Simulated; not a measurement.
# NbCr2: a trial structure relaxed, part 2 of 2

Aim: relax NbCr2 from this start, structure reported for this formula (Fd-3m, No. 227), and see where it ends.

DFT PBE, scalar-relativistic, plane waves, PAW.

### Step 4. Changed: mp_grid.shift [0.5, 0.5, 0.5], hubbard.sites [{species: Cr, l: d, u_eff: 2.0}], hubbard.double_counting amf, dr2_threshold 1.0e-09

input.yaml reads:

```yaml
crystal:
  lattice:
    - [0.0, 3.4729552918, 3.4729552918]
    - [3.4729552918, 0.0, 3.4729552918]
    - [3.4729552918, 3.4729552918, 0.0]
  atoms:
    - { symbol: Nb, position: [0.5, 0.5, 0.5] }
    - { symbol: Nb, position: [0.75, 0.75, 0.75] }
    - { symbol: Cr, position: [0.125, 0.125, 0.125] }
    - { symbol: Cr, position: [0.625, 0.125, 0.125] }
    - { symbol: Cr, position: [0.125, 0.125, 0.625] }
    - { symbol: Cr, position: [0.125, 0.625, 0.125] }
basis:
  ecutwfc: 420
kpoints:
  mp_grid: { grid: [10, 10, 10], shift: [0.5, 0.5, 0.5] }
hamiltonian:
  xc: pbe
  hubbard: { sites: [{ species: Cr, l: d, u_eff: 2.0 }], double_counting: amf }
scf:
  occupations: { method: gaussian, width: 0.1 }
  convergence: { dr2_threshold: 1.0e-09 }
output:
  forces: true
  eigenvalues: true
  stress: true
```

On the command line:

```sh
dft run input.yaml --threads 1 --pin off --max-ram 2560MiB --backend cpu --events-out ev --progress --plain --runs-dir out
```

Log, shortened:

```text
Warning: crystal.symmetry: narrowed to the stabiliser of the k-point mesh — unitary ops 48 → 12; excluded 36 operations that carry a point of the 10×10×10 mesh (shift [0.5, 0.5, 0.5]) off the mesh (the run samples exactly the mesh kpoints.mp_grid names, as under crystal.symmetry.detect: [...]
Warning: output.stress: scf.convergence.dr2_threshold = 1e-9 eV is looser than the 6e-10 eV advised for a printed stress (1e-10 eV for each atom of the cell: 6). What an SCF threshold leaves in a stress goes as its square root, and in the free energy as the threshold itself, and one [...]
Warning: RAYON_NUM_THREADS=1 ignored (pool sized by the plan → 1); use --threads N
Nb: projections on atomic orbitals take those of the free atom [Ar 3d10] 4s2 4p6 4d4 5s1, of charge +0.00 (hamiltonian.pseudopotentials.projection_atoms); the dataset's partial waves leave at most 4.9e-6 of an orbital's norm unspanned inside its sphere
Cr: projections on atomic orbitals take those of the free atom [Ne] 3s2 3p6 3d5 4s1, of charge +0.00 (hamiltonian.pseudopotentials.projection_atoms); the dataset's partial waves leave at most 7.0e-7 of an orbital's norm unspanned inside its sphere
[...]
Symmetry: 12 space group operations
k-points: 110 of 1000
[...]
SCF iter   1: F=—  HF=-22624.279697 eV  |F-HF|=—  |Δ(HF+E_count)|=         —  Δρ=2.22e-1  dr2=3.80e1  ethr=3.10e-3  ⟨swp⟩=4.5  Hψ=17740  notcnv=0
[...]
SCF iter  13: F=-22615.863416 eV  HF=-22615.863416 eV  |F-HF|=4.37e-11  |Δ(HF+E_count)|=  7.28e-11  Δρ=2.11e-7  dr2=4.79e-11  ethr=1.22e-12  ⟨swp⟩=9.2  Hψ=15721  notcnv=0
[...]
SCF converged after 13 iterations
Free energy (F): -22615.863416 eV
[...]
E sigma→0 (E₀):  -22615.846066 eV
Entropy (-TS):   -0.034700 eV (-5.783 meV/atom)
Fermi energy:    18.394142 eV
[...]
DFT+U double counting: amf (around mean field; hamiltonian.hubbard.double_counting)
--- Forces (eV/Å), atoms counted from 1 ---
  atom   1  Nb    -0.00141348    -0.00141348    -0.00141348
  atom   2  Nb     0.00141348     0.00141348     0.00141348
  atom   3  Cr     0.00000000    -0.00000000     0.00000000
  atom   4  Cr     0.00000000    -0.00000000     0.00000000
  atom   5  Cr    -0.00000000    -0.00000000     0.00000000
  atom   6  Cr     0.00000000    -0.00000000     0.00000000
[...]
--- Stress (GPa, compression-positive) ---
        0.264757      -0.004816      -0.004816
       -0.004816       0.264757      -0.004816
       -0.004816      -0.004816       0.264757
  P = ⅓ Tr σ = 0.2648 GPa (2.648 kbar)
--- Band table (eV; the first three rows and the last of 110) ---
[...]
Occupation matrices written to <dir>
```

It took 64 s on 1 thread of Intel Xeon Platinum 8259CL at 2.50GHz (Skylake/Cascade Lake), shared host; peak memory 0.99 GiB.

| run | ending | energy change | pressure (GPa) | gap (eV) | force (eV/Å) | cycles | time |
| --- | --- | --- | --- | --- | --- | --- | --- |
| step 3 | converged | 0 | 0.0 | 0.00 | 0.00 | - | 60 s |
| variant | converged | -13.2 meV/atom (U changed: no physical gain or loss) | 0.3 | 0.00 | 0.00 | 13 | 64 s |

Changing the k-point mesh, Hubbard U and convergence setting moves the energy by -13.2 meV/atom. The U term adds an energy of its own, so the shift says nothing about which run is better.

### Step 5. Results

This closing draws on all 2 parts. Changes of volume or cell count from the first structure of part 1.

Formation energies count from the elements, computed with the same settings in runs not shown here.

| quantity | value |
| --- | --- |
| cell (conventional) | a = 6.946 Å, b = 6.946 Å, c = 6.946 Å, α = 90.00°, β = 90.00°, γ = 90.00° |
| space group | Fd-3m (No. 227) |
| volume | 13.96 Å³/atom |
| gap on the mesh | none (metal) |
| formation energy from the elements | -0.033 eV/atom |

**Reading.** The space group stayed Fd-3m, and from the first guess the volume went from 14.13 to 13.96 Å³/atom. With -0.03 eV/atom it lies under the elements, which doesn't yet make it stable against other compounds of them. A spin-polarised run here lost its starting moments, which speaks against magnetism, though one start doesn't rule it out.
